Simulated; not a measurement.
# BGeH₂ (doublet): BHLYP, wB97M-V, B2PLYP, RPA-PBE over a scan of the distance Ge1–B2, cc-pVTZ, part 2 of 3

Gaussian basis; cc-pVTZ, all electrons in the functionals, frozen cores in the correlation of double hybrids and RPA. The steps go on from the part before.

## (11) wB97M-V, 2.569 Å

Contents of in.yaml:

```yaml
crystal:
  periodic: [false, false, false]
  atoms:
    - {symbol: Ge, position_ang: [0.000000, 0.000000, -0.306900]}
    - {symbol: B, position_ang: [0.000000, 0.000000, 2.262100]}
    - {symbol: H, position_ang: [0.000000, 1.313392, -1.072676]}
    - {symbol: H, position_ang: [0.000000, -1.313392, -1.072676]}
basis:
  gaussian: {orbitals: cc-pVTZ}
magnetization: {spin_polarized: true, initial_magnetization: 1}
hamiltonian: {xc: {name: wB97M-V}}
output: {orbitals: {seedname: orbitals}}
```

Launch:

```console
$ dft run in.yaml --threads 1 --pin off --events-out ev --progress --plain --max-ram 2816MiB --backend cpu
```

What it wrote, shortened:

```text
Functional definition: wB97M-V
  name "wB97M-V"
  cite "Mardirossian & Head-Gordon, J. Chem. Phys. 144, 214110 (2016) doi:10.1063/1.4952647"
  cite "Becke, J. Chem. Phys. 107, 8554 (1997) doi:10.1063/1.475007"
  cite "Vydrov & Van Voorhis, J. Chem. Phys. 133, 244103 (2010) doi:10.1063/1.3521275"
  # Of w^i u^j: cxij and so on, Table III.
[...]
  gx(w, u) = 1 - cx + cx01*u + cx10*w
[...]
      + integral(e_c_pw_mod_opposite_spin*gos(b97_w_opposite, b97_u_opposite)) + vv10(b, c)
739 factors; their error is unknown
152 factors; integrals over basis functions are off by at most 1.2e-4 eV
[...]
mean field -57218.74552081 eV, -2102.7501136310 hartree, gradient 3.1e-5 eV, S^2 0.754556; 4 other end points of the search recorded, 0 dependent functions left out
reference -57218.74556120 eV, -2102.7501151154 hartree; 20, 19 occupied and 81, 82 virtual orbitals, 739 factors
Total energy: -57218.74556120 eV, -2102.7501151154 hartree
```

Wall time 10 s (1 thread of AMD EPYC 7R13, shared host); peak memory 0.31 GiB.

From the report: ⟨S²⟩ of the determinant 0.755 (pure doublet: 0.75).

From 1.885 Å: +44.2 kJ/mol.

## (12) wB97M-V, 3.482 Å

Contents of in.yaml:

```yaml
crystal:
  periodic: [false, false, false]
  atoms:
    - {symbol: Ge, position_ang: [0.000000, 0.000000, -0.422388]}
    - {symbol: B, position_ang: [0.000000, 0.000000, 3.059612]}
    - {symbol: H, position_ang: [0.000000, 1.313392, -1.188164]}
    - {symbol: H, position_ang: [0.000000, -1.313392, -1.188164]}
basis:
  gaussian: {orbitals: cc-pVTZ}
magnetization: {spin_polarized: true, initial_magnetization: 1}
hamiltonian: {xc: {name: wB97M-V}}
output: {orbitals: {seedname: orbitals}}
```

The command is unchanged.

What it wrote, shortened:

```text
Functional definition: wB97M-V
  name "wB97M-V"
  cite "Mardirossian & Head-Gordon, J. Chem. Phys. 144, 214110 (2016) doi:10.1063/1.4952647"
  cite "Becke, J. Chem. Phys. 107, 8554 (1997) doi:10.1063/1.475007"
  cite "Vydrov & Van Voorhis, J. Chem. Phys. 133, 244103 (2010) doi:10.1063/1.3521275"
  # Of w^i u^j: cxij and so on, Table III.
[...]
  gx(w, u) = 1 - cx + cx01*u + cx10*w
[...]
      + integral(e_c_pw_mod_opposite_spin*gos(b97_w_opposite, b97_u_opposite)) + vv10(b, c)
739 factors; their error is unknown
152 factors; integrals over basis functions are off by at most 1.4e-4 eV
[...]
mean field -57217.31868489 eV, -2102.6976783782 hartree, gradient 5.4e-6 eV, S^2 0.751305; 3 other end points of the search recorded, 0 dependent functions left out
reference -57217.31872895 eV, -2102.6976799975 hartree; 20, 19 occupied and 81, 82 virtual orbitals, 739 factors
Total energy: -57217.31872895 eV, -2102.6976799975 hartree
```

Wall time 22 s (1 thread of AMD EPYC 7R13, shared host); peak memory 0.39 GiB.

From the report: ⟨S²⟩ of the determinant 0.751 (pure doublet: 0.75).

From 1.885 Å: +181.9 kJ/mol.

## (13) wB97M-V, 4.997 Å

Contents of in.yaml:

```yaml
crystal:
  periodic: [false, false, false]
  atoms:
    - {symbol: Ge, position_ang: [0.000000, 0.000000, -0.614026]}
    - {symbol: B, position_ang: [0.000000, 0.000000, 4.382974]}
    - {symbol: H, position_ang: [0.000000, 1.313392, -1.379802]}
    - {symbol: H, position_ang: [0.000000, -1.313392, -1.379802]}
basis:
  gaussian: {orbitals: cc-pVTZ}
magnetization: {spin_polarized: true, initial_magnetization: 1}
hamiltonian: {xc: {name: wB97M-V}}
output: {forces: true, orbitals: {seedname: orbitals}}
```

Launched as before.

What it wrote:

```text
Functional definition: wB97M-V
  name "wB97M-V"
  cite "Mardirossian & Head-Gordon, J. Chem. Phys. 144, 214110 (2016) doi:10.1063/1.4952647"
  cite "Becke, J. Chem. Phys. 107, 8554 (1997) doi:10.1063/1.475007"
  cite "Vydrov & Van Voorhis, J. Chem. Phys. 133, 244103 (2010) doi:10.1063/1.3521275"
  # Of w^i u^j: cxij and so on, Table III.
  parameter omega = 0.3/bohr
  parameter cx = 0.15
  parameter cx01 = 1.007
  parameter cx10 = 0.259
  parameter css00 = 0.443
  parameter css04 = -1.437
  parameter css10 = -4.535
  parameter css20 = -3.390
  parameter css43 = 4.278
  parameter cos00 = 1.000
  parameter cos10 = 1.358
  parameter cos20 = 2.924
  parameter cos21 = -8.812
  parameter cos60 = -1.390
  parameter cos61 = 9.142
  parameter b = 6.0
  parameter c = 0.01
  gx(w, u) = 1 - cx + cx01*u + cx10*w
  gss(w, u) = css00 + css04*u^4 + css10*w + css20*w^2 + css43*w^4*u^3
  gos(w, u) = cos00 + cos10*w + (cos20 + cos21*u)*w^2 + (cos60 + cos61*u)*w^6
  exchange = spin_sum(e_x_unif_sr(omega)*gx(b97_w, b97_u_x)) + cx*exact_x_sr(omega) + exact_x_lr(omega)
  correlation = spin_sum(e_c_pw_mod_same_spin*gss(b97_w, b97_u_same))
      + integral(e_c_pw_mod_opposite_spin*gos(b97_w_opposite, b97_u_opposite)) + vv10(b, c)
739 factors; their error is unknown
152 factors; integrals over basis functions are off by at most 1.6e-4 eV
mean field evaluation 1: about -57211.7131 eV, gradient 9.9e0 eV
mean field evaluation 2: about -57070.2705 eV, gradient 8.1e1 eV
mean field evaluation 4: about -57194.9199 eV, gradient 3.5e1 eV
mean field evaluation 8: about -57216.4293 eV, gradient 9.2e-1 eV
mean field evaluation 16: about -57216.5645 eV, gradient 2.3e-5 eV
mean field evaluation 32: about -57216.5429 eV, gradient 1.1e0 eV
mean field evaluation 64: about -57217.1368 eV, gradient 5.1e-6 eV
mean field -57217.13680418 eV, -2102.6909943855 hartree, gradient 2.7e-10 eV, S^2 0.750864; 7 other end points of the search recorded, 0 dependent functions left out
the calculation of the forces begins
reference -57217.13685294 eV, -2102.6909961772 hartree; 20, 19 occupied and 81, 82 virtual orbitals, 739 factors
Total energy: -57217.13685294 eV, -2102.6909961772 hartree
Atom 0 at     0.000000     0.000000    -0.614026 Å, force    -0.000000     0.000000     2.979928 eV/Å
Atom 1 at     0.000000     0.000000     4.382974 Å, force     0.000000     0.000000    -0.032077 eV/Å
Atom 2 at     0.000000     1.313392    -1.379802 Å, force    -0.000000     0.143447    -1.473925 eV/Å
Atom 3 at     0.000000    -1.313392    -1.379802 Å, force     0.000000    -0.143447    -1.473925 eV/Å
Dipole moment:    -0.000000     0.000000    -0.210260 e Å
```

It took 95 s on 1 thread of AMD EPYC 7R13, shared host; peak memory 0.39 GiB.

From the report: ⟨S²⟩ of the determinant 0.751 (pure doublet: 0.75).

From 1.885 Å: +199.4 kJ/mol.

## (14) B2PLYP, 1.699 Å

Contents of in.yaml:

```yaml
crystal:
  periodic: [false, false, false]
  atoms:
    - {symbol: Ge, position_ang: [0.000000, 0.000000, -0.196850]}
    - {symbol: B, position_ang: [0.000000, 0.000000, 1.502150]}
    - {symbol: H, position_ang: [0.000000, 1.313392, -0.962626]}
    - {symbol: H, position_ang: [0.000000, -1.313392, -0.962626]}
basis:
  gaussian: {orbitals: cc-pVTZ}
magnetization: {spin_polarized: true, initial_magnetization: 1}
hamiltonian: {xc: {name: B2PLYP}}
correlation: {electrons: outside_noble_gas}
```

Same command.

What it wrote, shortened:

```text
Functional definition: B2PLYP
  name "B2PLYP"
  cite "Grimme, J. Chem. Phys. 124, 034108 (2006) doi:10.1063/1.2148954"
  cite "Becke, Phys. Rev. A 38, 3098 (1988) doi:10.1103/PhysRevA.38.3098"
  cite "Lee, Yang & Parr, Phys. Rev. B 37, 785 (1988) doi:10.1103/PhysRevB.37.785"
[...]
608 factors; integrals over basis functions are off by at most 1.0e-3 eV
[...]
mean field -57208.76418976 eV, -2102.3833064804 hartree, gradient 2.1e-6 eV, S^2 0.789103; 4 other end points of the search recorded, 0 dependent functions left out
15 core orbitals not correlated: weight in the atoms' cores, before any rotation towards them, 0.998 or more for the frozen orbitals, at most 0.001 for the correlated occupied ones
reference -57208.76432061 eV, -2102.3833112893 hartree; 5, 4 occupied and 81, 82 virtual orbitals, 608 factors
second order -5.97036057 eV of doubles, -0.00000000 eV of singles
Total energy: -57210.37631797 eV, -2102.4425510994 hartree
```

Run time: 6.5 s. Hardware: 1 thread of AMD EPYC 7R13, shared host.

From the report: ⟨S²⟩ of the determinant 0.789 (pure doublet: 0.75).

## (15) B2PLYP, 1.885 Å

Contents of in.yaml:

```yaml
crystal:
  periodic: [false, false, false]
  atoms:
    - {symbol: Ge, position_ang: [0.000000, 0.000000, -0.220401]}
    - {symbol: B, position_ang: [0.000000, 0.000000, 1.664781]}
    - {symbol: H, position_ang: [0.000000, 1.313392, -0.986177]}
    - {symbol: H, position_ang: [0.000000, -1.313392, -0.986177]}
basis:
  gaussian: {orbitals: cc-pVTZ}
magnetization: {spin_polarized: true, initial_magnetization: 1}
hamiltonian: {xc: {name: B2PLYP}}
correlation: {electrons: outside_noble_gas}
```

Launched as before.

What it wrote, shortened:

```text
Functional definition: B2PLYP
  name "B2PLYP"
  cite "Grimme, J. Chem. Phys. 124, 034108 (2006) doi:10.1063/1.2148954"
  cite "Becke, Phys. Rev. A 38, 3098 (1988) doi:10.1103/PhysRevA.38.3098"
  cite "Lee, Yang & Parr, Phys. Rev. B 37, 785 (1988) doi:10.1103/PhysRevB.37.785"
[...]
609 factors; integrals over basis functions are off by at most 1.1e-3 eV
[...]
mean field -57209.27977383 eV, -2102.4022538458 hartree, gradient 2.2e-6 eV, S^2 0.874836; 8 other end points of the search recorded, 0 dependent functions left out
15 core orbitals not correlated: weight in the atoms' cores, before any rotation towards them, 0.999 or more for the frozen orbitals, at most 0.001 for the correlated occupied ones
reference -57209.27990782 eV, -2102.4022587697 hartree; 5, 4 occupied and 81, 82 virtual orbitals, 609 factors
second order -5.95074025 eV of doubles, -0.00000000 eV of singles
Total energy: -57210.88660769 eV, -2102.4613039007 hartree
```

Run time: 19 s. Hardware: 1 thread of AMD EPYC 7R13, shared host.

From the report: ⟨S²⟩ of the determinant 0.875 (pure doublet: 0.75).

## (16) B2PLYP, 2.026 Å

Contents of in.yaml:

```yaml
crystal:
  periodic: [false, false, false]
  atoms:
    - {symbol: Ge, position_ang: [0.000000, 0.000000, -0.238214]}
    - {symbol: B, position_ang: [0.000000, 0.000000, 1.787786]}
    - {symbol: H, position_ang: [0.000000, 1.313392, -1.003990]}
    - {symbol: H, position_ang: [0.000000, -1.313392, -1.003990]}
basis:
  gaussian: {orbitals: cc-pVTZ}
magnetization: {spin_polarized: true, initial_magnetization: 1}
hamiltonian: {xc: {name: B2PLYP}}
correlation: {electrons: outside_noble_gas}
```

The command is unchanged.

What it wrote, shortened:

```text
Functional definition: B2PLYP
  name "B2PLYP"
  cite "Grimme, J. Chem. Phys. 124, 034108 (2006) doi:10.1063/1.2148954"
  cite "Becke, Phys. Rev. A 38, 3098 (1988) doi:10.1103/PhysRevA.38.3098"
  cite "Lee, Yang & Parr, Phys. Rev. B 37, 785 (1988) doi:10.1103/PhysRevB.37.785"
[...]
611 factors; integrals over basis functions are off by at most 1.1e-3 eV
[...]
mean field -57209.44628443 eV, -2102.4083729973 hartree, gradient 2.0e-6 eV, S^2 1.167604; 9 other end points of the search recorded, 0 dependent functions left out
15 core orbitals not correlated: weight in the atoms' cores, before any rotation towards them, 0.999 or more for the frozen orbitals, at most 0.001 for the correlated occupied ones
reference -57209.44641790 eV, -2102.4083779024 hartree; 5, 4 occupied and 81, 82 virtual orbitals, 611 factors
second order -5.50291159 eV of doubles, -0.00000000 eV of singles
Total energy: -57210.93220403 eV, -2102.4629795355 hartree
```

Run time: 21 s. Hardware: 1 thread of AMD EPYC 7R13, shared host.

From the report: ⟨S²⟩ of the determinant 1.168 (pure doublet: 0.75).

From 1.885 Å: -4.4 kJ/mol.

## (17) B2PLYP, 2.569 Å

Contents of in.yaml:

```yaml
crystal:
  periodic: [false, false, false]
  atoms:
    - {symbol: Ge, position_ang: [0.000000, 0.000000, -0.306900]}
    - {symbol: B, position_ang: [0.000000, 0.000000, 2.262100]}
    - {symbol: H, position_ang: [0.000000, 1.313392, -1.072676]}
    - {symbol: H, position_ang: [0.000000, -1.313392, -1.072676]}
basis:
  gaussian: {orbitals: cc-pVTZ}
magnetization: {spin_polarized: true, initial_magnetization: 1}
hamiltonian: {xc: {name: B2PLYP}}
correlation: {electrons: outside_noble_gas}
```

The command is unchanged.

What it wrote, shortened:

```text
Functional definition: B2PLYP
  name "B2PLYP"
  cite "Grimme, J. Chem. Phys. 124, 034108 (2006) doi:10.1063/1.2148954"
  cite "Becke, Phys. Rev. A 38, 3098 (1988) doi:10.1103/PhysRevA.38.3098"
  cite "Lee, Yang & Parr, Phys. Rev. B 37, 785 (1988) doi:10.1103/PhysRevB.37.785"
[...]
613 factors; integrals over basis functions are off by at most 9.1e-4 eV
[...]
mean field -57208.73063437 eV, -2102.3820733427 hartree, gradient 2.3e-6 eV, S^2 0.785632; 8 other end points of the search recorded, 0 dependent functions left out
15 core orbitals not correlated: weight in the atoms' cores, before any rotation towards them, 0.999 or more for the frozen orbitals, at most 0.001 for the correlated occupied ones
reference -57208.73077388 eV, -2102.3820784696 hartree; 5, 4 occupied and 81, 82 virtual orbitals, 613 factors
second order -6.05700586 eV of doubles, -0.00000000 eV of singles
Total energy: -57210.36616546 eV, -2102.4421780017 hartree
```

It took 16 s on 1 thread of AMD EPYC 7R13, shared host.

From the report: ⟨S²⟩ of the determinant 0.786 (pure doublet: 0.75).

From 1.885 Å: +50.2 kJ/mol.

## (18) B2PLYP, 3.482 Å

Contents of in.yaml:

```yaml
crystal:
  periodic: [false, false, false]
  atoms:
    - {symbol: Ge, position_ang: [0.000000, 0.000000, -0.422388]}
    - {symbol: B, position_ang: [0.000000, 0.000000, 3.059612]}
    - {symbol: H, position_ang: [0.000000, 1.313392, -1.188164]}
    - {symbol: H, position_ang: [0.000000, -1.313392, -1.188164]}
basis:
  gaussian: {orbitals: cc-pVTZ}
magnetization: {spin_polarized: true, initial_magnetization: 1}
hamiltonian: {xc: {name: B2PLYP}}
correlation: {electrons: outside_noble_gas}
```

Same command.

What it wrote, shortened:

```text
Functional definition: B2PLYP
  name "B2PLYP"
  cite "Grimme, J. Chem. Phys. 124, 034108 (2006) doi:10.1063/1.2148954"
  cite "Becke, Phys. Rev. A 38, 3098 (1988) doi:10.1103/PhysRevA.38.3098"
  cite "Lee, Yang & Parr, Phys. Rev. B 37, 785 (1988) doi:10.1103/PhysRevB.37.785"
[...]
608 factors; integrals over basis functions are off by at most 1.1e-3 eV
[...]
mean field -57207.54305305 eV, -2102.3384305341 hartree, gradient 4.1e-9 eV, S^2 1.034498; 11 other end points of the search recorded, 0 dependent functions left out
15 core orbitals not correlated: weight in the atoms' cores, before any rotation towards them, 0.999 or more for the frozen orbitals, at most 0.001 for the correlated occupied ones
reference -57207.54320051 eV, -2102.3384359532 hartree; 5, 4 occupied and 81, 82 virtual orbitals, 608 factors
second order -5.02035418 eV of doubles, -0.00000000 eV of singles
Total energy: -57208.89869614 eV, -2102.3882494987 hartree
```

Run time: 28 s. Hardware: 1 thread of AMD EPYC 7R13, shared host; peak memory 0.27 GiB.

From the report: ⟨S²⟩ of the determinant 1.034 (pure doublet: 0.75).

From 1.885 Å: +191.8 kJ/mol.

## (19) B2PLYP, 4.997 Å

Contents of in.yaml:

```yaml
crystal:
  periodic: [false, false, false]
  atoms:
    - {symbol: Ge, position_ang: [0.000000, 0.000000, -0.614026]}
    - {symbol: B, position_ang: [0.000000, 0.000000, 4.382974]}
    - {symbol: H, position_ang: [0.000000, 1.313392, -1.379802]}
    - {symbol: H, position_ang: [0.000000, -1.313392, -1.379802]}
basis:
  gaussian: {orbitals: cc-pVTZ}
magnetization: {spin_polarized: true, initial_magnetization: 1}
hamiltonian: {xc: {name: B2PLYP}}
correlation: {electrons: outside_noble_gas}
```

The command is unchanged.

What it wrote, shortened:

```text
Functional definition: B2PLYP
  name "B2PLYP"
  cite "Grimme, J. Chem. Phys. 124, 034108 (2006) doi:10.1063/1.2148954"
  cite "Becke, Phys. Rev. A 38, 3098 (1988) doi:10.1103/PhysRevA.38.3098"
  cite "Lee, Yang & Parr, Phys. Rev. B 37, 785 (1988) doi:10.1103/PhysRevB.37.785"
[...]
608 factors; integrals over basis functions are off by at most 4.9e-4 eV
[...]
mean field -57207.44091522 eV, -2102.3346770381 hartree, gradient 2.2e-10 eV, S^2 1.113316; 14 other end points of the search recorded, 0 dependent functions left out
15 core orbitals not correlated: weight in the atoms' cores, before any rotation towards them, 0.999 or more for the frozen orbitals, at most 0.001 for the correlated occupied ones
reference -57207.44108030 eV, -2102.3346831047 hartree; 5, 4 occupied and 81, 82 virtual orbitals, 608 factors
second order -4.80451727 eV of doubles, -0.00000000 eV of singles
Total energy: -57208.73829996 eV, -2102.3823550480 hartree
```

Wall time 41 s (1 thread of AMD EPYC 7R13, shared host).

From the report: ⟨S²⟩ of the determinant 1.113 (pure doublet: 0.75).

From 1.885 Å: +207.3 kJ/mol.

[end of part 2 of 3]
